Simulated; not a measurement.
# GeH4 (singlet): wB97M-V, B2PLYP, RKS PBE0 over a scan of the distance Ge1–H2, 6-31G, part 2 of 3

Gaussian basis; 6-31G, all electrons in the functionals, frozen cores in the correlation of double hybrids and RPA.

## Step 12: wB97M-V, 5.123 Å

Contents of in.yaml:

```yaml
crystal:
  periodic: [false, false, false]
  atoms:
    - {symbol: Ge, position_ang: [-0.027191, -0.027279, -0.027243]}
    - {symbol: H, position_ang: [2.925455, 2.934965, 2.931155]}
    - {symbol: H, position_ang: [-0.915076, -0.911300, 0.858418]}
    - {symbol: H, position_ang: [-0.911016, 0.857234, -0.916467]}
    - {symbol: H, position_ang: [0.860196, -0.914970, -0.909728]}
basis:
  gaussian: {orbitals: 6-31G}
magnetization: {spin_polarized: true, initial_magnetization: 0}
hamiltonian: {xc: {name: wB97M-V}}
output: {orbitals: {seedname: orbitals}}
```

Started as:

```
> dft run in.yaml --threads 1 --pin off --events-out ev --progress --plain --max-ram 4096MiB --backend cpu
```

Log (excerpt; [...] marks lines left out):

```text
Functional definition: wB97M-V
  name "wB97M-V"
  cite "Mardirossian & Head-Gordon, J. Chem. Phys. 144, 214110 (2016) doi:10.1063/1.4952647"
  cite "Becke, J. Chem. Phys. 107, 8554 (1997) doi:10.1063/1.475007"
  cite "Vydrov & Van Voorhis, J. Chem. Phys. 133, 244103 (2010) doi:10.1063/1.3521275"
  # Of w^i u^j: cxij and so on, Table III.
[...]
  gx(w, u) = 1 - cx + cx01*u + cx10*w
[...]
379 factors; integrals over basis functions are off by at most 4.7e-4 eV
117 factors; integrals over basis functions are off by at most 1.3e-5 eV
[...]
mean field -56565.52385815 eV, -2078.7446602980 hartree, gradient 2.4e-5 eV, S^2 1.000040; 2 other end points of the search recorded, 0 dependent functions left out
reference -56565.52390363 eV, -2078.7446619693 hartree; 18, 18 occupied and 19, 19 virtual orbitals, 379 factors
Total energy: -56565.52390363 eV, -2078.7446619693 hartree
```

Run time: 7.5 s. Hardware: 1 thread of AMD EPYC 7R13, shared host.

From the report: ⟨S²⟩ of the determinant 1.000 (pure singlet: 0.00). The determinant is far from a pure spin state, so its energy mixes those of several spin states (harmless only where they are near-degenerate, as at dissociation).

From 1.534 Å: +88.2 kcal/mol.

## Step 13: B2PLYP, 1.200 Å

Contents of in.yaml:

```yaml
crystal:
  periodic: [false, false, false]
  atoms:
    - {symbol: Ge, position_ang: [0.002533, 0.002542, 0.002538]}
    - {symbol: H, position_ang: [0.694154, 0.696411, 0.695508]}
    - {symbol: H, position_ang: [-0.885353, -0.881480, 0.888198]}
    - {symbol: H, position_ang: [-0.881291, 0.887055, -0.886686]}
    - {symbol: H, position_ang: [0.889921, -0.885149, -0.879946]}
basis:
  gaussian: {orbitals: 6-31G}
hamiltonian: {xc: {name: B2PLYP}}
correlation: {electrons: outside_noble_gas}
```

The command is unchanged.

Log (excerpt; [...] marks lines left out):

```text
Functional definition: B2PLYP
  name "B2PLYP"
  cite "Grimme, J. Chem. Phys. 124, 034108 (2006) doi:10.1063/1.2148954"
  cite "Becke, Phys. Rev. A 38, 3098 (1988) doi:10.1103/PhysRevA.38.3098"
  cite "Lee, Yang & Parr, Phys. Rev. B 37, 785 (1988) doi:10.1103/PhysRevB.37.785"
[...]
378 factors; integrals over basis functions are off by at most 7.7e-4 eV
[...]
mean field -56558.79231022 eV, -2078.4972804742 hartree, gradient 6.7e-6 eV, S^2 0.000000; 0 other end points of the search recorded, 0 dependent functions left out
14 core orbitals not correlated: weight in the atoms' cores, before any rotation towards them, 0.992 or more for the frozen orbitals, at most 0.004 for the correlated occupied ones
reference -56558.79243056 eV, -2078.4972848966 hartree; 4, 4 occupied and 19, 19 virtual orbitals, 378 factors
second order -2.06276814 eV of doubles, -0.00000000 eV of singles
Total energy: -56559.34937796 eV, -2078.5177523359 hartree
```

It took 0.86 s on 1 thread of AMD EPYC 7R13, shared host.

## Step 14: B2PLYP, 1.414 Å

Contents of in.yaml:

```yaml
crystal:
  periodic: [false, false, false]
  atoms:
    - {symbol: Ge, position_ang: [0.000912, 0.000915, 0.000914]}
    - {symbol: H, position_ang: [0.815870, 0.818524, 0.817464]}
    - {symbol: H, position_ang: [-0.886975, -0.883107, 0.886572]}
    - {symbol: H, position_ang: [-0.882912, 0.885428, -0.888311]}
    - {symbol: H, position_ang: [0.888301, -0.886775, -0.881570]}
basis:
  gaussian: {orbitals: 6-31G}
hamiltonian: {xc: {name: B2PLYP}}
correlation: {electrons: outside_noble_gas}
```

Same command.

Log (excerpt; [...] marks lines left out):

```text
Functional definition: B2PLYP
  name "B2PLYP"
  cite "Grimme, J. Chem. Phys. 124, 034108 (2006) doi:10.1063/1.2148954"
  cite "Becke, Phys. Rev. A 38, 3098 (1988) doi:10.1103/PhysRevA.38.3098"
  cite "Lee, Yang & Parr, Phys. Rev. B 37, 785 (1988) doi:10.1103/PhysRevB.37.785"
[...]
378 factors; integrals over basis functions are off by at most 6.2e-4 eV
[...]
mean field -56560.24536578 eV, -2078.5506792813 hartree, gradient 6.6e-6 eV, S^2 0.000000; 0 other end points of the search recorded, 0 dependent functions left out
14 core orbitals not correlated: weight in the atoms' cores, before any rotation towards them, 0.996 or more for the frozen orbitals, at most 0.002 for the correlated occupied ones
reference -56560.24548739 eV, -2078.5506837503 hartree; 4, 4 occupied and 19, 19 virtual orbitals, 378 factors
second order -2.10127523 eV of doubles, -0.00000000 eV of singles
Total energy: -56560.81283170 eV, -2078.5715332692 hartree
```

Run time: 0.88 s. Hardware: 1 thread of AMD EPYC 7R13, shared host.

## Step 15: B2PLYP, 1.534 Å

Contents of in.yaml:

```yaml
crystal:
  periodic: [false, false, false]
  atoms:
    - {symbol: Ge, position_ang: [0.000000, 0.000000, 0.000000]}
    - {symbol: H, position_ang: [0.884324, 0.887199, 0.886047]}
    - {symbol: H, position_ang: [-0.887886, -0.884021, 0.885661]}
    - {symbol: H, position_ang: [-0.883825, 0.884513, -0.889224]}
    - {symbol: H, position_ang: [0.887387, -0.887691, -0.882484]}
basis:
  gaussian: {orbitals: 6-31G}
hamiltonian: {xc: {name: B2PLYP}}
correlation: {electrons: outside_noble_gas}
```

The command is unchanged.

Log (excerpt; [...] marks lines left out):

```text
Functional definition: B2PLYP
  name "B2PLYP"
  cite "Grimme, J. Chem. Phys. 124, 034108 (2006) doi:10.1063/1.2148954"
  cite "Becke, Phys. Rev. A 38, 3098 (1988) doi:10.1103/PhysRevA.38.3098"
  cite "Lee, Yang & Parr, Phys. Rev. B 37, 785 (1988) doi:10.1103/PhysRevB.37.785"
[...]
378 factors; integrals over basis functions are off by at most 4.6e-4 eV
[...]
mean field -56560.39177490 eV, -2078.5560597172 hartree, gradient 7.6e-6 eV, S^2 0.000000; 0 other end points of the search recorded, 0 dependent functions left out
14 core orbitals not correlated: weight in the atoms' cores, before any rotation towards them, 0.997 or more for the frozen orbitals, at most 0.001 for the correlated occupied ones
reference -56560.39189677 eV, -2078.5560641959 hartree; 4, 4 occupied and 19, 19 virtual orbitals, 378 factors
second order -2.13708527 eV of doubles, -0.00000000 eV of singles
Total energy: -56560.96890980 eV, -2078.5772690334 hartree
```

It took 0.88 s on 1 thread of AMD EPYC 7R13, shared host.

## Step 16: B2PLYP, 1.701 Å

Contents of in.yaml:

```yaml
crystal:
  periodic: [false, false, false]
  atoms:
    - {symbol: Ge, position_ang: [-0.001263, -0.001267, -0.001265]}
    - {symbol: H, position_ang: [0.979112, 0.982293, 0.981016]}
    - {symbol: H, position_ang: [-0.889148, -0.885286, 0.884398]}
    - {symbol: H, position_ang: [-0.885089, 0.883246, -0.890489]}
    - {symbol: H, position_ang: [0.886123, -0.888959, -0.883750]}
basis:
  gaussian: {orbitals: 6-31G}
hamiltonian: {xc: {name: B2PLYP}}
correlation: {electrons: outside_noble_gas}
```

The command is unchanged.

Log (excerpt; [...] marks lines left out):

```text
Functional definition: B2PLYP
  name "B2PLYP"
  cite "Grimme, J. Chem. Phys. 124, 034108 (2006) doi:10.1063/1.2148954"
  cite "Becke, Phys. Rev. A 38, 3098 (1988) doi:10.1103/PhysRevA.38.3098"
  cite "Lee, Yang & Parr, Phys. Rev. B 37, 785 (1988) doi:10.1103/PhysRevB.37.785"
[...]
378 factors; integrals over basis functions are off by at most 4.6e-4 eV
[...]
mean field -56560.20633826 eV, -2078.5492450461 hartree, gradient 1.2e-6 eV, S^2 0.000000; 0 other end points of the search recorded, 0 dependent functions left out
14 core orbitals not correlated: weight in the atoms' cores, before any rotation towards them, 0.997 or more for the frozen orbitals, at most 0.001 for the correlated occupied ones
reference -56560.20646191 eV, -2078.5492495902 hartree; 4, 4 occupied and 19, 19 virtual orbitals, 378 factors
second order -2.20039929 eV of doubles, -0.00000000 eV of singles
Total energy: -56560.80056972 eV, -2078.5710826495 hartree
```

Run time: 0.88 s. Hardware: 1 thread of AMD EPYC 7R13, shared host.

From 1.534 Å: +3.9 kcal/mol.

## Step 17: B2PLYP, 1.889 Å

Contents of in.yaml:

```yaml
crystal:
  periodic: [false, false, false]
  atoms:
    - {symbol: Ge, position_ang: [-0.002687, -0.002696, -0.002692]}
    - {symbol: H, position_ang: [1.086041, 1.089570, 1.088155]}
    - {symbol: H, position_ang: [-0.890573, -0.886716, 0.882970]}
    - {symbol: H, position_ang: [-0.886513, 0.881817, -0.891916]}
    - {symbol: H, position_ang: [0.884699, -0.890387, -0.885177]}
basis:
  gaussian: {orbitals: 6-31G}
hamiltonian: {xc: {name: B2PLYP}}
correlation: {electrons: outside_noble_gas}
```

Same command.

Log (excerpt; [...] marks lines left out):

```text
Functional definition: B2PLYP
  name "B2PLYP"
  cite "Grimme, J. Chem. Phys. 124, 034108 (2006) doi:10.1063/1.2148954"
  cite "Becke, Phys. Rev. A 38, 3098 (1988) doi:10.1103/PhysRevA.38.3098"
  cite "Lee, Yang & Parr, Phys. Rev. B 37, 785 (1988) doi:10.1103/PhysRevB.37.785"
[...]
378 factors; integrals over basis functions are off by at most 4.7e-4 eV
[...]
mean field -56559.72465628 eV, -2078.5315435600 hartree, gradient 8.5e-6 eV, S^2 0.000000; 0 other end points of the search recorded, 0 dependent functions left out
14 core orbitals not correlated: weight in the atoms' cores, before any rotation towards them, 0.997 or more for the frozen orbitals, at most 0.001 for the correlated occupied ones
reference -56559.72478289 eV, -2078.5315482127 hartree; 4, 4 occupied and 19, 19 virtual orbitals, 378 factors
second order -2.28842469 eV of doubles, -0.00000000 eV of singles
Total energy: -56560.34265755 eV, -2078.5542546879 hartree
```

Wall time 0.89 s (1 thread of AMD EPYC 7R13, shared host).

From 1.534 Å: +14.4 kcal/mol.

## Step 18: B2PLYP, 2.149 Å

Contents of in.yaml:

```yaml
crystal:
  periodic: [false, false, false]
  atoms:
    - {symbol: Ge, position_ang: [-0.004657, -0.004672, -0.004666]}
    - {symbol: H, position_ang: [1.233922, 1.237932, 1.236325]}
    - {symbol: H, position_ang: [-0.892543, -0.888693, 0.880995]}
    - {symbol: H, position_ang: [-0.888482, 0.879841, -0.893890]}
    - {symbol: H, position_ang: [0.882729, -0.892364, -0.887150]}
basis:
  gaussian: {orbitals: 6-31G}
hamiltonian: {xc: {name: B2PLYP}}
correlation: {electrons: outside_noble_gas}
```

The command is unchanged.

Log (excerpt; [...] marks lines left out):

```text
Functional definition: B2PLYP
  name "B2PLYP"
  cite "Grimme, J. Chem. Phys. 124, 034108 (2006) doi:10.1063/1.2148954"
  cite "Becke, Phys. Rev. A 38, 3098 (1988) doi:10.1103/PhysRevA.38.3098"
  cite "Lee, Yang & Parr, Phys. Rev. B 37, 785 (1988) doi:10.1103/PhysRevB.37.785"
[...]
378 factors; integrals over basis functions are off by at most 4.7e-4 eV
[...]
mean field -56558.89230327 eV, -2078.5009551510 hartree, gradient 2.2e-6 eV, S^2 0.000000; 0 other end points of the search recorded, 0 dependent functions left out
14 core orbitals not correlated: weight in the atoms' cores, before any rotation towards them, 0.997 or more for the frozen orbitals, at most 0.001 for the correlated occupied ones
reference -56558.89243307 eV, -2078.5009599211 hartree; 4, 4 occupied and 19, 19 virtual orbitals, 378 factors
second order -2.43916102 eV of doubles, -0.00000000 eV of singles
Total energy: -56559.55100654 eV, -2078.5251620499 hartree
```

It took 0.82 s on 1 thread of AMD EPYC 7R13, shared host.

From 1.534 Å: +32.7 kcal/mol.

## Step 19: B2PLYP, 2.471 Å

Contents of in.yaml:

```yaml
crystal:
  periodic: [false, false, false]
  atoms:
    - {symbol: Ge, position_ang: [-0.007097, -0.007120, -0.007111]}
    - {symbol: H, position_ang: [1.417067, 1.421673, 1.419827]}
    - {symbol: H, position_ang: [-0.894983, -0.891140, 0.878551]}
    - {symbol: H, position_ang: [-0.890922, 0.877393, -0.896335]}
    - {symbol: H, position_ang: [0.880290, -0.894811, -0.889595]}
basis:
  gaussian: {orbitals: 6-31G}
magnetization: {spin_polarized: true, initial_magnetization: 0}
hamiltonian: {xc: {name: B2PLYP}}
correlation: {electrons: outside_noble_gas}
```

The command is unchanged.

Log (excerpt; [...] marks lines left out):

```text
Functional definition: B2PLYP
  name "B2PLYP"
  cite "Grimme, J. Chem. Phys. 124, 034108 (2006) doi:10.1063/1.2148954"
  cite "Becke, Phys. Rev. A 38, 3098 (1988) doi:10.1103/PhysRevA.38.3098"
  cite "Lee, Yang & Parr, Phys. Rev. B 37, 785 (1988) doi:10.1103/PhysRevB.37.785"
[...]
379 factors; integrals over basis functions are off by at most 4.7e-4 eV
[...]
mean field -56557.90276986 eV, -2078.4645904691 hartree, gradient 4.5e-6 eV, S^2 0.229585; 3 other end points of the search recorded, 0 dependent functions left out
14 core orbitals not correlated: weight in the atoms' cores, before any rotation towards them, 0.997 or more for the frozen orbitals, at most 0.001 for the correlated occupied ones
reference -56557.90290490 eV, -2078.4645954316 hartree; 4, 4 occupied and 19, 19 virtual orbitals, 379 factors
second order -2.30285976 eV of doubles, -0.00000000 eV of singles
Total energy: -56558.52467704 eV, -2078.4874451361 hartree
```

It took 1.9 s on 1 thread of AMD EPYC 7R13, shared host.

From the report: ⟨S²⟩ of the determinant 0.230 (pure singlet: 0.00).

From 1.534 Å: +56.4 kcal/mol.

## Step 20: B2PLYP, 2.786 Å

Contents of in.yaml:

```yaml
crystal:
  periodic: [false, false, false]
  atoms:
    - {symbol: Ge, position_ang: [-0.009484, -0.009514, -0.009502]}
    - {symbol: H, position_ang: [1.596230, 1.601419, 1.599340]}
    - {symbol: H, position_ang: [-0.897369, -0.893535, 0.876159]}
    - {symbol: H, position_ang: [-0.893309, 0.874999, -0.898726]}
    - {symbol: H, position_ang: [0.877903, -0.897206, -0.891986]}
basis:
  gaussian: {orbitals: 6-31G}
magnetization: {spin_polarized: true, initial_magnetization: 0}
hamiltonian: {xc: {name: B2PLYP}}
correlation: {electrons: outside_noble_gas}
```

The command is unchanged.

Log (excerpt; [...] marks lines left out):

```text
Functional definition: B2PLYP
  name "B2PLYP"
  cite "Grimme, J. Chem. Phys. 124, 034108 (2006) doi:10.1063/1.2148954"
  cite "Becke, Phys. Rev. A 38, 3098 (1988) doi:10.1103/PhysRevA.38.3098"
  cite "Lee, Yang & Parr, Phys. Rev. B 37, 785 (1988) doi:10.1103/PhysRevB.37.785"
[...]
379 factors; integrals over basis functions are off by at most 4.7e-4 eV
[...]
mean field -56557.35950005 eV, -2078.4446256716 hartree, gradient 1.3e-6 eV, S^2 0.627850; 3 other end points of the search recorded, 0 dependent functions left out
14 core orbitals not correlated: weight in the atoms' cores, before any rotation towards them, 0.997 or more for the frozen orbitals, at most 0.001 for the correlated occupied ones
reference -56557.35963990 eV, -2078.4446308110 hartree; 4, 4 occupied and 19, 19 virtual orbitals, 379 factors
second order -1.92352447 eV of doubles, -0.00000000 eV of singles
Total energy: -56557.87899151 eV, -2078.4637166305 hartree
```

Run time: 2.6 s. Hardware: 1 thread of AMD EPYC 7R13, shared host.

From the report: ⟨S²⟩ of the determinant 0.628 (pure singlet: 0.00). The determinant is far from a pure spin state, so its energy mixes those of several spin states (harmless only where they are near-degenerate, as at dissociation).

From 1.534 Å: +71.3 kcal/mol.

## Step 21: B2PLYP, 3.293 Å

Contents of in.yaml:

```yaml
crystal:
  periodic: [false, false, false]
  atoms:
    - {symbol: Ge, position_ang: [-0.013325, -0.013368, -0.013351]}
    - {symbol: H, position_ang: [1.884599, 1.890725, 1.888270]}
    - {symbol: H, position_ang: [-0.901211, -0.897389, 0.872310]}
    - {symbol: H, position_ang: [-0.897150, 0.871145, -0.902575]}
    - {symbol: H, position_ang: [0.874062, -0.901059, -0.895835]}
basis:
  gaussian: {orbitals: 6-31G}
magnetization: {spin_polarized: true, initial_magnetization: 0}
hamiltonian: {xc: {name: B2PLYP}}
correlation: {electrons: outside_noble_gas}
```

Same command.

Log (excerpt; [...] marks lines left out):

```text
Functional definition: B2PLYP
  name "B2PLYP"
  cite "Grimme, J. Chem. Phys. 124, 034108 (2006) doi:10.1063/1.2148954"
  cite "Becke, Phys. Rev. A 38, 3098 (1988) doi:10.1103/PhysRevA.38.3098"
  cite "Lee, Yang & Parr, Phys. Rev. B 37, 785 (1988) doi:10.1103/PhysRevB.37.785"
[...]
381 factors; integrals over basis functions are off by at most 4.7e-4 eV
[...]
mean field -56557.02139046 eV, -2078.4322003735 hartree, gradient 3.1e-6 eV, S^2 0.897756; 3 other end points of the search recorded, 0 dependent functions left out
14 core orbitals not correlated: weight in the atoms' cores, before any rotation towards them, 0.997 or more for the frozen orbitals, at most 0.001 for the correlated occupied ones
reference -56557.02153838 eV, -2078.4322058095 hartree; 4, 4 occupied and 19, 19 virtual orbitals, 381 factors
second order -1.75419960 eV of doubles, -0.00000000 eV of singles
Total energy: -56557.49517228 eV, -2078.4496115340 hartree
```

It took 2.2 s on 1 thread of AMD EPYC 7R13, shared host.

From the report: ⟨S²⟩ of the determinant 0.898 (pure singlet: 0.00). The determinant is far from a pure spin state, so its energy mixes those of several spin states (harmless only where they are near-degenerate, as at dissociation).

From 1.534 Å: +80.1 kcal/mol.

## Step 22: B2PLYP, 4.197 Å

Contents of in.yaml:

```yaml
crystal:
  periodic: [false, false, false]
  atoms:
    - {symbol: Ge, position_ang: [-0.020174, -0.020240, -0.020214]}
    - {symbol: H, position_ang: [2.398771, 2.406568, 2.403444]}
    - {symbol: H, position_ang: [-0.908060, -0.904261, 0.865447]}
    - {symbol: H, position_ang: [-0.904000, 0.864273, -0.909438]}
    - {symbol: H, position_ang: [0.867212, -0.907931, -0.902698]}
basis:
  gaussian: {orbitals: 6-31G}
magnetization: {spin_polarized: true, initial_magnetization: 0}
hamiltonian: {xc: {name: B2PLYP}}
correlation: {electrons: outside_noble_gas}
```

The command is unchanged.

Log (excerpt; [...] marks lines left out):

```text
Functional definition: B2PLYP
  name "B2PLYP"
  cite "Grimme, J. Chem. Phys. 124, 034108 (2006) doi:10.1063/1.2148954"
  cite "Becke, Phys. Rev. A 38, 3098 (1988) doi:10.1103/PhysRevA.38.3098"
  cite "Lee, Yang & Parr, Phys. Rev. B 37, 785 (1988) doi:10.1103/PhysRevB.37.785"
[...]
379 factors; integrals over basis functions are off by at most 4.7e-4 eV
[...]
mean field -56556.89804431 eV, -2078.4276674862 hartree, gradient 1.4e-6 eV, S^2 0.991835; 3 other end points of the search recorded, 0 dependent functions left out
14 core orbitals not correlated: weight in the atoms' cores, before any rotation towards them, 0.997 or more for the frozen orbitals, at most 0.001 for the correlated occupied ones
reference -56556.89820131 eV, -2078.4276732557 hartree; 4, 4 occupied and 19, 19 virtual orbitals, 379 factors
second order -1.71371444 eV of doubles, -0.00000000 eV of singles
Total energy: -56557.36090421 eV, -2078.4446772736 hartree
```

Run time: 2.1 s. Hardware: 1 thread of AMD EPYC 7R13, shared host.

From the report: ⟨S²⟩ of the determinant 0.992 (pure singlet: 0.00). The determinant is far from a pure spin state, so its energy mixes those of several spin states (harmless only where they are near-degenerate, as at dissociation).

From 1.534 Å: +83.2 kcal/mol.

## Step 23: B2PLYP, 5.123 Å

Contents of in.yaml:

```yaml
crystal:
  periodic: [false, false, false]
  atoms:
    - {symbol: Ge, position_ang: [-0.027191, -0.027279, -0.027243]}
    - {symbol: H, position_ang: [2.925455, 2.934965, 2.931155]}
    - {symbol: H, position_ang: [-0.915076, -0.911300, 0.858418]}
    - {symbol: H, position_ang: [-0.911016, 0.857234, -0.916467]}
    - {symbol: H, position_ang: [0.860196, -0.914970, -0.909728]}
basis:
  gaussian: {orbitals: 6-31G}
magnetization: {spin_polarized: true, initial_magnetization: 0}
hamiltonian: {xc: {name: B2PLYP}}
correlation: {electrons: outside_noble_gas}
```

Same command.

Log (excerpt; [...] marks lines left out):

```text
Functional definition: B2PLYP
  name "B2PLYP"
  cite "Grimme, J. Chem. Phys. 124, 034108 (2006) doi:10.1063/1.2148954"
  cite "Becke, Phys. Rev. A 38, 3098 (1988) doi:10.1103/PhysRevA.38.3098"
  cite "Lee, Yang & Parr, Phys. Rev. B 37, 785 (1988) doi:10.1103/PhysRevB.37.785"
[...]
379 factors; integrals over basis functions are off by at most 4.7e-4 eV
[...]
mean field -56556.88056666 eV, -2078.4270251943 hartree, gradient 2.4e-6 eV, S^2 1.000248; 2 other end points of the search recorded, 0 dependent functions left out
14 core orbitals not correlated: weight in the atoms' cores, before any rotation towards them, 0.997 or more for the frozen orbitals, at most 0.001 for the correlated occupied ones
reference -56556.88074362 eV, -2078.4270316974 hartree; 4, 4 occupied and 19, 19 virtual orbitals, 379 factors
second order -1.71025076 eV of doubles, -0.00000000 eV of singles
Total energy: -56557.34251133 eV, -2078.4440013477 hartree
```

It took 2.2 s on 1 thread of AMD EPYC 7R13, shared host.

From the report: ⟨S²⟩ of the determinant 1.000 (pure singlet: 0.00). The determinant is far from a pure spin state, so its energy mixes those of several spin states (harmless only where they are near-degenerate, as at dissociation).

From 1.534 Å: +83.6 kcal/mol.

## Step 24: RKS PBE0, 2.471 Å

Contents of in.yaml:

```yaml
crystal:
  periodic: [false, false, false]
  atoms:
    - {symbol: Ge, position_ang: [-0.007097, -0.007120, -0.007111]}
    - {symbol: H, position_ang: [1.417067, 1.421673, 1.419827]}
    - {symbol: H, position_ang: [-0.894983, -0.891140, 0.878551]}
    - {symbol: H, position_ang: [-0.890922, 0.877393, -0.896335]}
    - {symbol: H, position_ang: [0.880290, -0.894811, -0.889595]}
basis:
  gaussian: {orbitals: 6-31G}
hamiltonian: {xc: {name: PBE0}}
```

The command is unchanged.

Log (excerpt; [...] marks lines left out):

```text
Functional definition: PBE0
  name "PBE0"
  cite "Adamo & Barone, J. Chem. Phys. 110, 6158 (1999) doi:10.1063/1.478522"
  cite "Perdew, Burke & Ernzerhof, Phys. Rev. Lett. 77, 3865 (1996) doi:10.1103/PhysRevLett.77.3865"
  parent pbe
[...]
379 factors; integrals over basis functions are off by at most 4.7e-4 eV
[...]
mean field -56563.34909463 eV, -2078.6647392127 hartree, gradient 2.4e-5 eV, S^2 0.000000; 0 other end points of the search recorded, 0 dependent functions left out
reference -56563.34912067 eV, -2078.6647401697 hartree; 18, 18 occupied and 19, 19 virtual orbitals, 379 factors
Total energy: -56563.34912067 eV, -2078.6647401697 hartree
```

Wall time 0.58 s (1 thread of AMD EPYC 7R13, shared host).

[end of part 2 of 3]
